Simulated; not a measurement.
# CrRu: magnetism under pressure and tension

At what volume does CrRu lose its moments? The runs shown use PAW.

Program: an electronic-structure code. Level of theory: DFT, LDA, PAW with the program's default frozen-core files, scalar-relativistic. These are calculated values, not measurements.

## Step 1: The structure to begin with

Symmetry: P-6m2, No. 187, hexagonal system. The conventional cell has a = 2.664 Å, b = 2.664 Å, c = 4.218 Å, α = 90.00°, β = 90.00°, γ = 120.00°. Cr (site symmetry -6m2) is surrounded by 6 Ru at 2.61 Å and 6 Cr at 2.66 Å. Ru (site symmetry -6m2) has 6 Cr at 2.61 Å and 6 Ru at 2.66 Å as nearest neighbours.

As a file:

```
CELL_PARAMETERS angstrom
2.66375 0.00000 0.00000
-1.33187 2.30687 0.00000
0.00000 0.00000 4.21801
ATOMIC_POSITIONS crystal
Cr 0.66667 0.33333 0.00000
Ru 0.33333 0.66667 0.50000
```

Atoms are numbered in the order of the input: Cr1, Ru2.

## Step 2: Free moments from the typed start, PAW

Contents of input.yaml:

```yaml
crystal:
  lattice:
    - [2.6637476213, 0.0, 0.0]
    - [-1.3318738107, 2.3068731093, 0.0]
    - [0.0, 0.0, 4.218014]
  atoms:
    - { symbol: Cr, position: [0.6666666667, 0.3333333333, 0.0], spin: 3.0 }
    - { symbol: Ru, position: [0.3333333333, 0.6666666667, 0.5], spin: 1.5 }
magnetization:
  spin_polarized: true
kpoints:
  mp_grid: { grid: [12, 12, 7] }
scf:
  occupations: { method: fermi_dirac, width: 0.1 }
  lower_state_search: "off"
hamiltonian:
  xc: lda
  pseudopotentials: { kind: paw }
output:
  forces: true
  stress: true
  eigenvalues: true
  populations: true
```

On the command line:

```bash
dft run input.yaml --threads 1 --pin off --max-ram 3072MiB --backend cpu --events-out ev --progress --plain --runs-dir out
```

Output, cut to the lines that bear on the results:

```text
[...]
Pseudopotentials: kind: paw
Pseudopotential: Cr, paw, valence charge 14, recommended cutoff 420 eV (normal)
Pseudopotential: Ru, paw, valence charge 16, recommended cutoff 420 eV (normal)
Functional definition: SPW92
[...]
Crystal: 2 atoms, lattice volume = 25.919 Å³
Basis set: ecut = 420 eV, 537 PW (Γ)
Bands: 22, of which v1, the nominal top of the filled ones, is band 15 counted from 1 (14 counted from 0)
Symmetry: 12 space group operations
Space group: P-6m2 (ITA 187), of the structure as read, at distance tolerance 3.0e-5 Å
Magnetic group: BNS 187.209 (UNI 1439), of the structure as read, at distance tolerance 3.0e-5 Å
k-points: 76 of 1008 (time reversal used)
[...]
Starting moments: Σ|m| = 4.5 μB on 2 of 2 sites
[...]
WARN: the starting moments were not kept: the SCF closed with an absolute magnetisation of 3.8e-6 μB, where they sum to 4.5 μB in size (2 sites). That is at most 0.1 of that sum. Measured as dr2_m measures the in/out step, that magnetisation stands 3.4e-12 eV from none, at or under the [...]
Per-site moments (μB) at R_I (Å): [(-5.095471349694613e-7, 1.07670357148368), (1.6052561969983118e-6, 1.07670357148368)]
Free energy (F): -9081.040237 eV
[...]
E sigma→0 (E₀):  -9080.998375 eV
Entropy (-TS):   -0.083724 eV (-41.862 meV/atom)
Fermi energy:    20.329128 eV
[...]
--- Forces (eV/Å), atoms counted from 1 ---
  atom   1  Cr     0.00000000     0.00000000     0.00000000
  atom   2  Ru    -0.00000000    -0.00000000     0.00000000
[...]
--- Stress (GPa, compression-positive) ---
      -16.315800       0.000000       0.000000
        0.000000     -16.315800       0.000000
        0.000000       0.000000     -19.149936
  P = ⅓ Tr σ = -17.2605 GPa (-172.605 kbar)
--- Band table (eV; the first three rows and the last of 152) ---
[... band rows left out ...]
[...]
--- Löwdin populations: 2 sites ---
  site symbol       q [e]    m [muB]
     0     Cr     13.8646    -0.0000
     1     Ru     15.9751     0.0000
  spilling = 0.005342 (of n_electrons = 30.000000)
```

Run time: 22 s. Hardware: 1 thread of Arm Neoverse V1, shared host; peak memory 0.36 GiB.

Read from it: total moment 0.00 μB; site moments Cr1 0.00, Ru2 0.00 μB; pressure -17.26 GPa; no gap.

## Step 3: No spin polarisation, PAW

Contents of input.yaml:

```yaml
crystal:
  lattice:
    - [2.6637476213, 0.0, 0.0]
    - [-1.3318738107, 2.3068731093, 0.0]
    - [0.0, 0.0, 4.218014]
  atoms:
    - { symbol: Cr, position: [0.6666666667, 0.3333333333, 0.0] }
    - { symbol: Ru, position: [0.3333333333, 0.6666666667, 0.5] }
kpoints:
  mp_grid: { grid: [12, 12, 7] }
scf:
  occupations: { method: fermi_dirac, width: 0.1 }
  lower_state_search: "off"
hamiltonian:
  xc: lda
  pseudopotentials: { kind: paw }
output:
  forces: true
  stress: true
  eigenvalues: true
```

On the command line:

```bash
dft run input.yaml --threads 1 --pin off --max-ram 3072MiB --backend cpu --events-out ev --progress --plain --runs-dir out
```

Output, cut to the lines that bear on the results:

```text
[...]
[... 4 set-up lines as earlier in the session ...]
[...]
Crystal: 2 atoms, lattice volume = 25.919 Å³
Basis set: ecut = 420 eV, 537 PW (Γ)
Bands: 19, of which v1, the nominal top of the filled ones, is band 15 counted from 1 (14 counted from 0)
[...]
--- Stress (GPa, compression-positive) ---
      -16.315460       0.000000       0.000000
       -0.000000     -16.315460       0.000000
        0.000000       0.000000     -19.149775
  P = ⅓ Tr σ = -17.2602 GPa (-172.602 kbar)
--- Band table (eV; the first three rows and the last of 76) ---
  k-point 0: bands = ["-52.2073", "-50.4713", "-22.7021", "-21.9177", "-21.9177", "-21.7600", "-21.7600", "-21.7285", "12.7236", "15.1210", "18.2716", "18.2716", "19.4189", "20.0242", "20.0242", "20.2005", "20.2005", "21.6615", "22.2037"]
[...]
```

It took 3.8 s on 1 thread of Arm Neoverse V1, shared host; peak memory 0.33 GiB.

Read from it: pressure -17.26 GPa; no gap.

## Step 4: Volume scaled by 0.7, PAW

Contents of input.yaml:

```yaml
crystal:
  lattice:
    - [2.3651521726, 0.0, 0.0]
    - [-1.1825760863, 2.0482818653, 0.0]
    - [0.0, 0.0, 3.74519151]
  atoms:
    - { symbol: Cr, position: [0.6666666667, 0.3333333333, 0.0], spin: 3.0 }
    - { symbol: Ru, position: [0.3333333333, 0.6666666667, 0.5], spin: 1.5 }
magnetization:
  spin_polarized: true
kpoints:
  mp_grid: { grid: [12, 12, 7] }
scf:
  occupations: { method: fermi_dirac, width: 0.1 }
  lower_state_search: "off"
hamiltonian:
  xc: lda
  pseudopotentials: { kind: paw }
output:
  forces: true
  stress: true
  eigenvalues: true
  populations: true
```

On the command line:

```bash
dft run input.yaml --threads 1 --pin off --max-ram 3072MiB --backend cpu --events-out ev --progress --plain --runs-dir out
```

Output, cut to the lines that bear on the results:

```text
[...]
[... 4 set-up lines as earlier in the session ...]
[...]
Crystal: 2 atoms, lattice volume = 18.144 Å³
Basis set: ecut = 420 eV, 337 PW (Γ)
Bands: 22, of which v1, the nominal top of the filled ones, is band 15 counted from 1 (14 counted from 0)
[... 1 set-up line as earlier in the session ...]
Space group: P-6m2 (ITA 187), of the structure as read, at distance tolerance 2.6e-5 Å
[...]
WARN: the starting moments were not kept: the SCF closed with an absolute magnetisation of 7.9e-7 μB, where they sum to 4.5 μB in size (2 sites). That is at most 0.1 of that sum. Measured as dr2_m measures the in/out step, that magnetisation stands 1.9e-13 eV from none, at or under the [...]
--- Forces (eV/Å), atoms counted from 1 ---
  atom   1  Cr     0.00000000    -0.00000000    -0.00000000
  atom   2  Ru    -0.00000000     0.00000000     0.00000000
[...]
--- Stress (GPa, compression-positive) ---
      180.469533       0.000000      -0.000000
        0.000000     180.469533       0.000000
       -0.000000       0.000000     173.420444
  P = ⅓ Tr σ = 178.1198 GPa (1781.198 kbar)
--- Band table (eV; the first three rows and the last of 152) ---
[... band rows left out ...]
[...]
--- Löwdin populations: 2 sites ---
  site symbol       q [e]    m [muB]
     0     Cr     13.9468     0.0000
     1     Ru     15.9303    -0.0000
  spilling = 0.004098 (of n_electrons = 30.000000)
```

Wall time 16 s (1 thread of Arm Neoverse V1, shared host); peak memory 0.33 GiB.

In short: total moment 0.00 μB; site moments Cr1 0.00, Ru2 0.00 μB; pressure 178.12 GPa; no gap.

## Step 5: Volume scaled by 0.7, no spin polarisation, PAW

Contents of input.yaml:

```yaml
crystal:
  lattice:
    - [2.3651521726, 0.0, 0.0]
    - [-1.1825760863, 2.0482818653, 0.0]
    - [0.0, 0.0, 3.74519151]
  atoms:
    - { symbol: Cr, position: [0.6666666667, 0.3333333333, 0.0] }
    - { symbol: Ru, position: [0.3333333333, 0.6666666667, 0.5] }
kpoints:
  mp_grid: { grid: [12, 12, 7] }
scf:
  occupations: { method: fermi_dirac, width: 0.1 }
  lower_state_search: "off"
hamiltonian:
  xc: lda
  pseudopotentials: { kind: paw }
output:
  forces: true
  stress: true
  eigenvalues: true
```

On the command line:

```bash
dft run input.yaml --threads 1 --pin off --max-ram 3072MiB --backend cpu --events-out ev --progress --plain --runs-dir out
```

Output, cut to the lines that bear on the results:

```text
[...]
[... 4 set-up lines as earlier in the session ...]
[...]
Crystal: 2 atoms, lattice volume = 18.144 Å³
Basis set: ecut = 420 eV, 337 PW (Γ)
Bands: 19, of which v1, the nominal top of the filled ones, is band 15 counted from 1 (14 counted from 0)
[...]
--- Stress (GPa, compression-positive) ---
      180.470590       0.000000      -0.000000
        0.000000     180.470590       0.000000
       -0.000000       0.000000     173.420630
  P = ⅓ Tr σ = 178.1206 GPa (1781.206 kbar)
--- Band table (eV; the first three rows and the last of 76) ---
  k-point 0: bands = ["-42.5790", "-39.8572", "-13.7128", "-11.3316", "-11.3316", "-10.7300", "-10.7300", "-10.7095", "21.9136", "23.0146", "27.3276", "27.3276", "29.1451", "30.2338", "30.2338", "30.4133", "30.4133", "33.5052", "33.7728"]
[...]
```

It took 2.9 s on 1 thread of Arm Neoverse V1, shared host; peak memory 0.3 GiB.

Read from it: pressure 178.12 GPa; no gap.

## Step 6: Volume scaled by 0.7, start moments a quarter as large, PAW

input.yaml, as its differences from that of step 5:

```diff
@@ -6,4 +6,6 @@
   atoms:
-    - { symbol: Cr, position: [0.6666666667, 0.3333333333, 0.0] }
-    - { symbol: Ru, position: [0.3333333333, 0.6666666667, 0.5] }
+    - { symbol: Cr, position: [0.6666666667, 0.3333333333, 0.0], spin: 0.75 }
+    - { symbol: Ru, position: [0.3333333333, 0.6666666667, 0.5], spin: 0.375 }
+magnetization:
+  spin_polarized: true
 kpoints:
```

On the command line:

```bash
dft run input.yaml --threads 1 --pin off --max-ram 3072MiB --backend cpu --events-out ev --progress --plain --runs-dir out
```

Output, cut to the lines that bear on the results:

```text
[...]
[... 4 set-up lines as earlier in the session ...]
[...]
Crystal: 2 atoms, lattice volume = 18.144 Å³
Basis set: ecut = 420 eV, 337 PW (Γ)
Bands: 20, of which v1, the nominal top of the filled ones, is band 15 counted from 1 (14 counted from 0)
[... 2 set-up lines as earlier in the session ...]
[...]
WARN: the starting moments were not kept: the SCF closed with an absolute magnetisation of 1.2e-6 μB, where they sum to 1.125 μB in size (2 sites). That is at most 0.1 of that sum. Measured as dr2_m measures the in/out step, that magnetisation stands 3.7e-13 eV from none, at or under the [...]
Free energy (F): -9078.460367 eV
[...]
E sigma→0 (E₀):  -9078.436721 eV
Entropy (-TS):   -0.047291 eV (-23.646 meV/atom)
Fermi energy:    30.855294 eV
[...]
--- Forces (eV/Å), atoms counted from 1 ---
  atom   1  Cr     0.00000000    -0.00000000    -0.00000000
  atom   2  Ru    -0.00000000     0.00000000     0.00000000
[...]
--- Stress (GPa, compression-positive) ---
      180.469740      -0.000000      -0.000000
       -0.000000     180.469740       0.000000
       -0.000000       0.000000     173.420789
  P = ⅓ Tr σ = 178.1201 GPa (1781.201 kbar)
--- Band table (eV; the first three rows and the last of 152) ---
[... band rows left out ...]
[...]
```

Wall time 11 s (1 thread of Arm Neoverse V1, shared host); peak memory 0.32 GiB.

In short: total moment 0.00 μB; site moments Cr1 0.00, Ru2 0.00 μB; pressure 178.12 GPa; no gap.

[end of part 1 of 4]
